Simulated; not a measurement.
# Mo3S4: field gradients as cell or settings change, part 2 of 4

Aim: follow the field gradients at the nuclei of Mo3S4 through further changes. The cell is a structure deposited in the COD. Its positions were relaxed in an earlier run. Planned: z stretched by -2 %, ions relaxed; z stretched by -1 %, ions relaxed; z stretched by +1 %, ions relaxed; z stretched by +2 %, ions relaxed.

DFT, PBE, plane-wave PAW, default files, scalar-relativistic, frozen cores.

## Step 3: Z stretched by -1 %, ions relaxed

File input.yaml:

```yaml
crystal:
  lattice:
    - [4.5999991957, 2.6558107739, 3.5904033]
    - [-4.5999991957, 2.6558107739, 3.5904033]
    - [0.0, -5.3116215478, 3.5904033]
  atoms:
    - { symbol: Mo, position: [0.2119459901, 0.4054849898, 0.5509156288] }
    - { symbol: Mo, position: [0.5509156288, 0.2119459901, 0.4054849898] }
    - { symbol: Mo, position: [0.4054849898, 0.5509156288, 0.2119459901] }
    - { symbol: Mo, position: [0.7880540099, 0.5945150102, 0.4490843712] }
    - { symbol: Mo, position: [0.4490843712, 0.7880540099, 0.5945150102] }
    - { symbol: Mo, position: [0.5945150102, 0.4490843712, 0.7880540099] }
    - { symbol: S, position: [0.219355624, 0.219355624, 0.219355624] }
    - { symbol: S, position: [0.780644376, 0.780644376, 0.780644376] }
    - { symbol: S, position: [0.3872198, 0.1317742036, 0.7356728982] }
    - { symbol: S, position: [0.7356728982, 0.3872198, 0.1317742036] }
    - { symbol: S, position: [0.1317742036, 0.7356728982, 0.3872198] }
    - { symbol: S, position: [0.6127802, 0.8682257964, 0.2643271018] }
    - { symbol: S, position: [0.2643271018, 0.6127802, 0.8682257964] }
    - { symbol: S, position: [0.8682257964, 0.2643271018, 0.6127802] }
kpoints:
  mp_grid: { grid: [6, 6, 6] }
scf:
  occupations: { method: fermi_dirac, width: 0.05 }
hamiltonian:
  xc: pbe
  pseudopotentials: { kind: paw, frozen_core: stored }
output:
  forces: true
  stress: true
  populations: true
  efg: { quadrupole_moments_barn: { Mo: -0.022, S: -0.0694 } }
  write_density: true
  write_potential: true
  elf: true
  volumetric_format: npy
relax:
  f_tol: 0.02
  max_steps: 60
```

Run with:

```
> dft run input.yaml --threads 4 --pin off --max-ram 8192MiB --backend cpu --events-out ev --progress --plain --runs-dir out
```

The log of the run:

```text
Warning: output.stress: scf.convergence.dr2_threshold = 1e-7 eV (the SCF's general default) is looser than the 1.4e-9 eV advised for a printed stress (1e-10 eV for each atom of the cell: 14). What an SCF threshold leaves in a stress goes as its square root, and in the free energy as the threshold itself, and one threshold admits the most on a small cell: of the crystals measured, under no hybrid functional and no lock of the moments, on runs that ended without the residual-converged pass, on stresses that held no estimate of that error, the worst erred by over 100 MPa in a component at 1e-7 eV an atom and by under 5 at 1e-10. Every solve of this run answers to scf.convergence.dr2_threshold, and the tensor of one is reported: a single SCF on the reported geometry and on this run's grids (its basis.xc_grid and basis.ecutrho_ratio typed), with scf.convergence.dr2_threshold at 1.4e-9 eV or tighter, prints it and tightens no other solve. Else set scf.convergence.dr2_threshold to 1.4e-9 eV or tighter. The threshold is an SCF's pass mark: one that does not reach it within its budget of iterations ends unconverged, or closes short of it on a stop that the run arms, and scf.convergence.dr2_threshold's page says what that costs each kind of run
Warning: RAYON_NUM_THREADS=4 ignored (pool sized by the plan → 4); use --threads N
Mo: output.efg is read without spin–orbit coupling, which moves field gradients at and beside such atoms by some per cent and up to a factor of two; PAW files take it under magnetization.noncollinear and magnetization.spin_orbit
[... 9 set-up lines as earlier in the session ...]
Crystal: 14 atoms, lattice volume = 263.178 Å³
Basis set: ecut = 420 eV, 5177 PW (Γ), exchange–correlation on 90×90×90 points (8 copies of the dense FFT grid, shifted against one another)
Bands: 80, of which v1, the nominal top of the filled ones, is band 66 counted from 1 (65 counted from 0)
[... 2 set-up lines as earlier in the session ...]
k-points: 40 of 216
[... 8 set-up lines as earlier in the session ...]
SCF iter   1: F=—  HF=-36962.401030 eV  |F-HF|=—  |Δ(HF+E_count)|=         —  Δρ=6.40e-3  dr2=6.36e-2  ethr=1.77e-3  ⟨swp⟩=7.2  Hψ=13311  notcnv=0  defer=41
preconditioner: auto → LDOS  [metal: Δε(μ)=0.007 eV  Ē_g=7.218 eV  σ=0.050 eV  W_gap=0.03  n_scr=74 (ndim 8)  ℏωp=21.0 eV  f_vac=0.067  D(μ)=8.07/eV (n_scr^D=56)  β→1.0]
SCF iter   2: F=—  HF=-36962.403970 eV  |F-HF|=—  |Δ(HF+E_count)|=   2.94e-3  Δρ=2.50e-3  dr2=2.99e-2  ethr=4.82e-5  ⟨swp⟩=2.1  Hψ=6337  notcnv=0  defer=173
SCF iter   3: F=—  HF=-36962.396671 eV  |F-HF|=—  |Δ(HF+E_count)|=   7.30e-3  Δρ=8.90e-4  dr2=3.12e-3  ethr=2.27e-5  ⟨swp⟩=2.0  Hψ=5814  notcnv=0  defer=173
SCF iter   4: F=—  HF=-36962.396001 eV  |F-HF|=—  |Δ(HF+E_count)|=   6.71e-4  Δρ=2.31e-4  dr2=1.43e-4  ethr=2.36e-6  ⟨swp⟩=2.0  Hψ=5444  notcnv=0  defer=173
iter 5 did not close the SCF: its close was put off for the readings that it lacked (scf_convergence_deferred on its scf_iter line)
SCF iter   5: F=-36962.395964 eV  HF=-36962.395969 eV  |F-HF|=4.80e-6  |Δ(HF+E_count)|=   3.16e-5  Δρ=5.54e-5  dr2=8.72e-6  ethr=1.09e-7  ⟨swp⟩=2.0  Hψ=4690  notcnv=0  defer=173
SCF iter   6: F=-36962.395968 eV  HF=-36962.395969 eV  |F-HF|=5.31e-7  |Δ(HF+E_count)|=   1.79e-7  Δρ=1.77e-5  dr2=9.18e-7  ethr=6.60e-9  ⟨swp⟩=8.9  Hψ=26393  notcnv=0
SCF 1 converged in 6 iterations: F = -36962.395968 eV  dr2 = 9.18e-7
relax step   1: F+E_penalty+E_count = -36962.39596835 eV  Δ(F+E_penalty+E_count) = +0.000e0 eV  max|allowed force component| = 3.764e-1 eV/Å  Δτ_max = 0.0000 Å  (6 SCF iters, dr2 threshold 1.00e-5 eV, accepted)
Initial density: handed on by an earlier stage of this run
Initial wavefunctions: those handed on with the density
iter 1 solved again at ethr=1.85e-5 eV; its pass at ethr=3.10e-3 eV (dr2=2.44e-2 eV) is discarded
SCF iter   1: F=—  HF=-36962.411638 eV  |F-HF|=—  |Δ(HF+E_count)|=         —  Δρ=2.86e-3  dr2=2.34e-2  ethr=1.85e-5  ⟨swp⟩=2.0  Hψ=9260  notcnv=0  defer=166
preconditioner: auto → LDOS  [metal: Δε(μ)=0.003 eV  Ē_g=7.192 eV  σ=0.050 eV  W_gap=0.01  n_scr=74 (ndim 8)  ℏωp=21.0 eV  f_vac=0.064  D(μ)=7.94/eV (n_scr^D=56)  β→1.0]
SCF iter   2: F=—  HF=-36962.409056 eV  |F-HF|=—  |Δ(HF+E_count)|=   2.58e-3  Δρ=1.21e-3  dr2=5.57e-3  ethr=1.77e-5  ⟨swp⟩=2.4  Hψ=5404  notcnv=0  defer=166
SCF iter   3: F=—  HF=-36962.407686 eV  |F-HF|=—  |Δ(HF+E_count)|=   1.37e-3  Δρ=3.23e-4  dr2=6.81e-4  ethr=4.22e-6  ⟨swp⟩=2.0  Hψ=5062  notcnv=0  defer=166
SCF iter   4: F=—  HF=-36962.407518 eV  |F-HF|=—  |Δ(HF+E_count)|=   1.68e-4  Δρ=9.35e-5  dr2=2.67e-5  ethr=5.16e-7  ⟨swp⟩=2.0  Hψ=5098  notcnv=0  defer=166
SCF iter   5: F=-36962.407513 eV  HF=-36962.407513 eV  |F-HF|=2.71e-7  |Δ(HF+E_count)|=   5.06e-6  Δρ=1.96e-5  dr2=9.13e-7  ethr=6.71e-9  ⟨swp⟩=11.0  Hψ=29849  notcnv=0
SCF 2 converged in 5 iterations: F = -36962.407513 eV  dr2 = 9.13e-7
relax step   2: F+E_penalty+E_count = -36962.40751299 eV  Δ(F+E_penalty+E_count) = -1.154e-2 eV  max|allowed force component| = 1.346e-1 eV/Å  Δτ_max = 0.0429 Å  (5 SCF iters, dr2 threshold 8.85e-6 eV, accepted)
SCF iter   1: F=—  HF=-36962.412706 eV  |F-HF|=—  |Δ(HF+E_count)|=         —  Δρ=1.19e-3  dr2=4.22e-3  ethr=2.48e-5  ⟨swp⟩=2.0  Hψ=6069  notcnv=0  defer=173
preconditioner: auto → LDOS  [metal: Δε(μ)=0.003 eV  Ē_g=7.189 eV  σ=0.050 eV  W_gap=0.02  n_scr=74 (ndim 8)  ℏωp=21.0 eV  f_vac=0.065  D(μ)=8.42/eV (n_scr^D=74)  β→1.0]
SCF iter   2: F=—  HF=-36962.412317 eV  |F-HF|=—  |Δ(HF+E_count)|=   3.89e-4  Δρ=5.16e-4  dr2=1.21e-3  ethr=3.20e-6  ⟨swp⟩=2.0  Hψ=5265  notcnv=0  defer=173
SCF iter   3: F=—  HF=-36962.412050 eV  |F-HF|=—  |Δ(HF+E_count)|=   2.66e-4  Δρ=1.82e-4  dr2=2.10e-4  ethr=9.16e-7  ⟨swp⟩=2.0  Hψ=5114  notcnv=0  defer=173
SCF iter   4: F=—  HF=-36962.411972 eV  |F-HF|=—  |Δ(HF+E_count)|=   7.86e-5  Δρ=3.87e-5  dr2=5.82e-6  ethr=1.59e-7  ⟨swp⟩=2.0  Hψ=5033  notcnv=0  defer=173
SCF iter   5: F=-36962.411970 eV  HF=-36962.411971 eV  |F-HF|=2.21e-7  |Δ(HF+E_count)|=   1.06e-6  Δρ=9.14e-6  dr2=3.56e-7  ethr=8.57e-10  ⟨swp⟩=10.5  Hψ=24417  notcnv=0
SCF 3 converged in 5 iterations: F = -36962.411970 eV  dr2 = 3.56e-7
relax step   3: F+E_penalty+E_count = -36962.41197049 eV  Δ(F+E_penalty+E_count) = -4.458e-3 eV  max|allowed force component| = 1.164e-2 eV/Å  Δτ_max = 0.0101 Å  (5 SCF iters, dr2 threshold 1.13e-6 eV, accepted)
iter 1 solved again at ethr=2.70e-10 eV; its pass at ethr=3.10e-3 eV (dr2=3.56e-7 eV) is discarded
SCF iter   1: F=—  HF=-36962.411822 eV  |F-HF|=—  |Δ(HF+E_count)|=         —  Δρ=9.14e-6  dr2=3.57e-7  ethr=2.70e-10  ⟨swp⟩=1.0  Hψ=7680  notcnv=0  defer=173
preconditioner: auto → LDOS  [metal: Δε(μ)=0.003 eV  Ē_g=7.192 eV  σ=0.050 eV  W_gap=0.02  n_scr=74 (ndim 8)  ℏωp=21.0 eV  f_vac=0.065  D(μ)=8.38/eV (n_scr^D=74)  β→1.0]
SCF iter   2: F=—  HF=-36962.411971 eV  |F-HF|=—  |Δ(HF+E_count)|=   1.49e-4  Δρ=5.69e-6  dr2=1.59e-7  ethr=2.70e-10  ⟨swp⟩=2.0  Hψ=5124  notcnv=0  defer=173
SCF iter   3: F=-36962.411971 eV  HF=-36962.411971 eV  |F-HF|=2.19e-8  |Δ(HF+E_count)|=   3.72e-8  Δρ=2.14e-6  dr2=2.70e-8  ethr=7.58e-11  ⟨swp⟩=9.0  Hψ=21815  notcnv=0
SCF 4 converged in 3 iterations: F = -36962.411971 eV  dr2 = 2.70e-8
relax step   4: F+E_penalty+E_count = -36962.41197070 eV  Δ(F+E_penalty+E_count) = -2.027e-7 eV  max|allowed force component| = 1.163e-2 eV/Å  Δτ_max = 0.0000 Å  (3 SCF iters, accepted)
NSCF: frozen V_eff on 40 k-points
the band table was solved once a step of the walk had ended and its energy, with any forces and stress, was formed, with the checks that follow a solve (14292 applications of the Hamiltonian). They found nothing against the state; the energy, forces and stress were not computed again (output.eigenvalues in the input reference)
SCF converged after 3 iterations
Free energy (F): -36962.411971 eV
Harris-Foulkes:  -36962.411971 eV  (|F-HF|=2.19e-8)
Internal energy: -36962.343126 eV  (E = F + TS)
E sigma→0 (E₀):  -36962.377548 eV
Entropy (-TS):   -0.068845 eV (-4.917 meV/atom)
Fermi energy:    10.822365 eV
--- Per-component energies (eV) ---
  E_band       = -997.598368
  E_kinetic    = 3518.630760
  E_local      = -12177.319724  (includes V_loc(G=0)·N_el)
  E_nonlocal   = 1084.515674
  E_hartree    = 4780.791750
  E_xc         = -1882.895513
  E_vxc        = -2080.734472  (∫ρ·V_xc dr)
  E_paw        = -24011.038582  (= ΣΔE_a)
  E_vpaw       = -904.265974  (= ΣTr[D̂ρ^β])
  E_aug_tail   = 0.000280  (compensation charges beyond the density's cutoff)
  E_ewald      = -8275.027772
  E_smearing   = -0.068845  (= −TS)
  E_closure    = 0.000000  (closes the sum)
  Σ components = -36962.411971   (vs F -36962.411971, Δ=0.00e0)
--- Forces (eV/Å), atoms counted from 1 ---
  atom   1  Mo    -0.00023593    -0.00315322     0.01125370
  atom   2  Mo     0.00284873     0.00137229     0.01125370
  atom   3  Mo    -0.00261280     0.00178093     0.01125370
  atom   4  Mo     0.00023593     0.00315322    -0.01125370
  atom   5  Mo    -0.00284873    -0.00137229    -0.01125370
  atom   6  Mo     0.00261280    -0.00178093    -0.01125370
  atom   7  S     -0.00000000     0.00000000    -0.00981887
  atom   8  S      0.00000000    -0.00000000     0.00981887
  atom   9  S     -0.01162939    -0.00002907    -0.00249377
  atom  10  S      0.00583987    -0.01005682    -0.00249377
  atom  11  S      0.00578953     0.01008588    -0.00249377
  atom  12  S      0.01162939     0.00002907     0.00249377
  atom  13  S     -0.00583987     0.01005682     0.00249377
  atom  14  S     -0.00578953    -0.01008588     0.00249377
  max |Σ_I F_I| component: 6.07e-18 eV/Å
--- Stress (GPa, compression-positive) ---
        2.648693      -0.000000       0.000000
        0.000000       2.648693       0.000000
        0.000000       0.000000       3.214598
  P = ⅓ Tr σ = 2.8373 GPa (28.373 kbar)
--- PAW observables at the nuclei: V_zz in 10²¹ V/m², potentials from the cell's mean, atoms counted from 1 ---
  atom   1  Mo V_zz =    +2.576188   η = 0.4412   by run symmetry: allowed   C_q = -1.3704 MHz
            electrostatic potential = -6351.759428 V   contact ρ = none
  atom   2  Mo V_zz =    +2.576188   η = 0.4412   by run symmetry: allowed   C_q = -1.3704 MHz
            electrostatic potential = -6351.759428 V   contact ρ = none
  atom   3  Mo V_zz =    +2.576188   η = 0.4412   by run symmetry: allowed   C_q = -1.3704 MHz
            electrostatic potential = -6351.759428 V   contact ρ = none
  atom   4  Mo V_zz =    +2.576188   η = 0.4412   by run symmetry: allowed   C_q = -1.3704 MHz
            electrostatic potential = -6351.759428 V   contact ρ = none
  atom   5  Mo V_zz =    +2.576188   η = 0.4412   by run symmetry: allowed   C_q = -1.3704 MHz
            electrostatic potential = -6351.759428 V   contact ρ = none
  atom   6  Mo V_zz =    +2.576188   η = 0.4412   by run symmetry: allowed   C_q = -1.3704 MHz
            electrostatic potential = -6351.759428 V   contact ρ = none
  atom   7  S  V_zz =    -1.155572   η = 0.0000   by run symmetry: allowed   C_q = +1.9391 MHz
            electrostatic potential = -1637.233726 V   contact ρ = none
  atom   8  S  V_zz =    -1.155572   η = 0.0000   by run symmetry: allowed   C_q = +1.9391 MHz
            electrostatic potential = -1637.233726 V   contact ρ = none
  atom   9  S  V_zz =    -4.148920   η = 0.9158   by run symmetry: allowed   C_q = +6.9622 MHz
            electrostatic potential = -1636.422221 V   contact ρ = none
  atom  10  S  V_zz =    -4.148920   η = 0.9158   by run symmetry: allowed   C_q = +6.9622 MHz
            electrostatic potential = -1636.422221 V   contact ρ = none
  atom  11  S  V_zz =    -4.148920   η = 0.9158   by run symmetry: allowed   C_q = +6.9622 MHz
            electrostatic potential = -1636.422221 V   contact ρ = none
  atom  12  S  V_zz =    -4.148920   η = 0.9158   by run symmetry: allowed   C_q = +6.9622 MHz
            electrostatic potential = -1636.422221 V   contact ρ = none
  atom  13  S  V_zz =    -4.148920   η = 0.9158   by run symmetry: allowed   C_q = +6.9622 MHz
            electrostatic potential = -1636.422221 V   contact ρ = none
  atom  14  S  V_zz =    -4.148920   η = 0.9158   by run symmetry: allowed   C_q = +6.9622 MHz
            electrostatic potential = -1636.422221 V   contact ρ = none
--- Band table (eV; the first three rows and the last of 40) ---
  k-point 0: bands = ["-50.1968", "-50.1127", "-50.0685", "-50.0685", "-50.0499", "-50.0499", "-24.7371", "-24.5770", "-24.5614", "-24.5614", "-24.5080", "-24.5080", "-24.4826", "-24.2140", "-24.2140", "-24.1376", "-24.0838", "-24.0838", "-24.0768", "-24.0512", "-23.9343", "-23.9343", "-23.9106", "-23.9106", "-3.5818", "-2.4572", "-2.4572", "-2.4124", "-2.2014", "-2.2014", "-1.6260", "-1.3529", "4.6155", "4.6155", "5.1688", "5.1688", "5.4340", "5.5115", "6.0636", "6.0760", "6.1136", "6.1136", "6.5498", "6.5498", "6.7613", "6.7647", "6.7647", "6.8367", "6.8367", "7.1527", "7.3227", "7.5887", "8.2374", "8.2374", "8.5737", "8.5737", "8.8637", "9.0873", "9.0873", "9.6859", "9.6859", "10.1561", "10.2318", "10.6808", "10.8206", "10.8206", "11.6631", "11.6631", "12.2206", "12.3152", "12.3152", "12.8685", "12.8685", "13.0656", "13.1628", "13.4416", "13.4416", "13.4505", "13.4505", "14.1943"]
  k-point 1: bands = ["-50.1956", "-50.1141", "-50.0717", "-50.0685", "-50.0499", "-50.0464", "-24.7339", "-24.5886", "-24.5621", "-24.5536", "-24.5067", "-24.5027", "-24.4839", "-24.2204", "-24.2122", "-24.1433", "-24.0846", "-24.0827", "-24.0785", "-24.0428", "-23.9370", "-23.9357", "-23.9094", "-23.9086", "-3.5268", "-2.5278", "-2.4436", "-2.4235", "-2.2078", "-2.1955", "-1.6165", "-1.3697", "4.6134", "4.6904", "5.0855", "5.1753", "5.4239", "5.5304", "5.8524", "5.9529", "6.0902", "6.3174", "6.4462", "6.6048", "6.7543", "6.8230", "6.8602", "6.9421", "7.0214", "7.1207", "7.3355", "7.6681", "8.1116", "8.2654", "8.5602", "8.6849", "8.7536", "9.0591", "9.0894", "9.6699", "9.7101", "10.1035", "10.1781", "10.6824", "10.7532", "10.8239", "11.4472", "11.5746", "12.1396", "12.3347", "12.3971", "12.9287", "12.9937", "13.0698", "13.0896", "13.3580", "13.3889", "13.5278", "13.6847", "14.2657"]
  k-point 2: bands = ["-50.1932", "-50.1174", "-50.0759", "-50.0685", "-50.0499", "-50.0414", "-24.7275", "-24.6015", "-24.5634", "-24.5467", "-24.5036", "-24.4946", "-24.4856", "-24.2344", "-24.2088", "-24.1488", "-24.0895", "-24.0835", "-24.0772", "-24.0289", "-23.9418", "-23.9383", "-23.9071", "-23.9057", "-3.3847", "-2.7044", "-2.4602", "-2.3825", "-2.2329", "-2.1906", "-1.5826", "-1.4143", "4.6274", "4.8015", "4.9631", "5.1739", "5.3545", "5.6364", "5.7308", "5.7939", "6.0639", "6.3099", "6.5322", "6.5534", "6.7873", "6.8503", "6.9238", "6.9870", "7.2892", "7.4020", "7.4242", "7.7696", "7.9788", "8.2359", "8.4778", "8.6131", "8.7748", "9.0409", "9.1385", "9.6094", "9.7630", "9.8462", "10.1806", "10.5521", "10.7170", "10.8269", "11.1333", "11.4084", "12.1464", "12.3849", "12.5436", "12.8873", "12.9147", "13.0223", "13.2738", "13.3887", "13.4277", "13.6278", "13.8622", "14.2110"]
  k-point 39: bands = ["-50.1811", "-50.1281", "-50.0839", "-50.0839", "-50.0346", "-50.0346", "-24.6710", "-24.6023", "-24.5760", "-24.5760", "-24.5034", "-24.4904", "-24.4904", "-24.2287", "-24.2287", "-24.2195", "-24.0812", "-24.0475", "-24.0475", "-23.9941", "-23.9633", "-23.9633", "-23.9024", "-23.9024", "-2.7314", "-2.6045", "-2.6045", "-2.5873", "-2.3594", "-2.3594", "-1.6741", "-1.6413", "4.8626", "4.9935", "4.9935", "5.1352", "5.5045", "5.5525", "5.5525", "5.5800", "5.5800", "5.9591", "5.9959", "6.8929", "6.8929", "7.5661", "7.5661", "7.5861", "7.6184", "7.6184", "7.7482", "7.7482", "8.1106", "8.3016", "8.7084", "8.7084", "8.7258", "8.7258", "9.0582", "9.3498", "9.7427", "9.8202", "10.0945", "10.0945", "10.1998", "10.1998", "10.6734", "10.6734", "12.3399", "12.7497", "12.7497", "12.8337", "12.8337", "13.0852", "13.0852", "13.1844", "13.5222", "13.8471", "13.8471", "13.9347"]
--- Relaxed structure (4 steps of the walk, 4 accepted, 0 SCFs on fresh bases) ---
  F+E_penalty+E_count = -36962.41197070 eV   max|allowed force component| = 1.163e-2 eV/Å
  atoms:
    - { symbol: Mo, position: [0.21105626661861296, 0.40501824359734195, 0.5495687596472716] }
    - { symbol: Mo, position: [0.5495687596472717, 0.21105626661861307, 0.40501824359734206] }
    - { symbol: Mo, position: [0.40501824359734206, 0.5495687596472717, 0.21105626661861304] }
    - { symbol: Mo, position: [0.7889437333813871, 0.594981756402658, 0.4504312403527285] }
    - { symbol: Mo, position: [0.4504312403527285, 0.7889437333813871, 0.5949817564026582] }
    - { symbol: Mo, position: [0.594981756402658, 0.4504312403527285, 0.7889437333813871] }
    - { symbol: S, position: [0.21630959688284832, 0.21630959688284832, 0.21630959688284832] }
    - { symbol: S, position: [0.7836904031171519, 0.7836904031171519, 0.7836904031171519] }
    - { symbol: S, position: [0.3860416412086135, 0.13228192931320748, 0.7357711513221715] }
    - { symbol: S, position: [0.7357711513221714, 0.3860416412086135, 0.13228192931320754] }
    - { symbol: S, position: [0.1322819293132076, 0.7357711513221714, 0.3860416412086135] }
    - { symbol: S, position: [0.6139583587913866, 0.8677180706867926, 0.26422884867782864] }
    - { symbol: S, position: [0.2642288486778287, 0.6139583587913866, 0.8677180706867926] }
    - { symbol: S, position: [0.8677180706867925, 0.2642288486778287, 0.6139583587913866] }
--- Löwdin populations: 14 sites ---
  site symbol       q [e]
     0     Mo     13.7199
     1     Mo     13.7199
     2     Mo     13.7199
     3     Mo     13.7199
     4     Mo     13.7199
     5     Mo     13.7199
     6      S      6.1820
     7      S      6.1820
     8      S      6.0550
     9      S      6.0550
    10      S      6.0550
    11      S      6.0550
    12      S      6.0550
    13      S      6.0550
  spilling = 0.007476 (of n_electrons = 132.000000)
```

Run time: 69 s. Hardware: 4 threads of Intel Xeon Platinum 8259CL at 2.50GHz (Skylake/Cascade Lake), shared host; peak memory 1.3 GiB.

Step by step:

```tsv
step	energy change (eV)	largest force component (eV/Å)
1	0.0000	0.376
2	-0.0115	0.135
3	-0.0160	0.012
4	-0.0160	0.012
```

Atom 8 and its like (S) moved farthest, 0.033 Å; the mean move was 0.013 Å.

State: no gap over 0.1 eV on the mesh, largest force 0.012 eV/Å, pressure 2.8 GPa.

What changed since step 2 (V_zz in 10²¹ V/m²):

```tsv
site	atoms	V_zz, step 2	V_zz, step 3	η, step 2	η, step 3
Mo	1, 2, 3, …	2.89	2.58	0.43	0.44
S7	7, 8	-1.08	-1.16	0.00	0.00
S9	9, 10, 11, …	-4.15	-4.15	0.93	0.92
```

The sizes of the gradients above 0.15 moved by 7 % in the median, 11 % at the site that moves most (small gradients counted from 0.15; Mo, 2.89 to 2.58). With rigid cores the core electrons don't respond to the crystal's field.

Density in a lattice plane of the grid's cell (edges 6.41 and 6.41 Å, at 0.211 of the third edge), which holds Mo and S.

Ten even steps from '0' (0.01 e/Å³) to '9' (6.45 e/Å³):
```
000000000000000000000000
000000000000000000000000
000000000110000000000000
000000001111100000000000
000000011111100000000000
000000011111100000011111
000000011111000000111111
000000000000000000111111
000000000000111000111111
000000000002455310011110
000000000014899620000000
000000000026999730000000
000011110014798520000000
000111111001343200000000
001110011000010000000000
001110011000000000000000
000111111000000000000000
000011100000000000000000
000000000000000000000000
000000000000000000000000
```
Columns run along the first of these edges and rows up along the second, over one cell in 24 and 20 even steps from the bottom left corner. Atoms in the plane (fractional): Mo at (0.55, 0.41), S at (0.22, 0.22).

ELF in the same plane.

Values, 12 rows by 12 columns:
```
0.01 0.01 0.03 0.11 0.43 0.65 0.52 0.17 0.11 0.11 0.05 0.02
0.19 0.03 0.18 0.66 0.83 0.88 0.84 0.38 0.11 0.19 0.41 0.44
0.68 0.15 0.35 0.83 0.77 0.68 0.82 0.39 0.16 0.62 0.86 0.86
0.86 0.33 0.26 0.74 0.82 0.74 0.71 0.33 0.28 0.78 0.72 0.79
0.85 0.31 0.13 0.27 0.57 0.54 0.27 0.20 0.26 0.81 0.63 0.67
0.60 0.19 0.15 0.18 0.31 0.27 0.59 0.70 0.25 0.67 0.87 0.80
0.13 0.29 0.49 0.45 0.31 0.46 0.62 0.49 0.59 0.24 0.52 0.38
0.16 0.76 0.85 0.79 0.65 0.25 0.73 0.73 0.46 0.15 0.08 0.03
0.41 0.87 0.45 0.19 0.82 0.38 0.26 0.22 0.27 0.47 0.26 0.04
0.40 0.89 0.63 0.40 0.81 0.46 0.14 0.28 0.71 0.80 0.60 0.07
0.18 0.82 0.90 0.85 0.64 0.17 0.06 0.28 0.69 0.78 0.63 0.09
0.03 0.36 0.52 0.31 0.07 0.05 0.05 0.10 0.37 0.52 0.32 0.04
```
Columns run along the first of these edges and rows up along the second, over one cell in 12 and 12 even steps from the bottom left corner. Atoms in the plane (fractional): Mo at (0.55, 0.41), S at (0.22, 0.22).

Both are smooth fields of the valence electrons: close to the nuclei they are not physical.

The highest ELF values outside the cores: 0.93 beside S, off the lines to its neighbours, 0.8 Å from S.

(Part 2 of 4 ends here.)
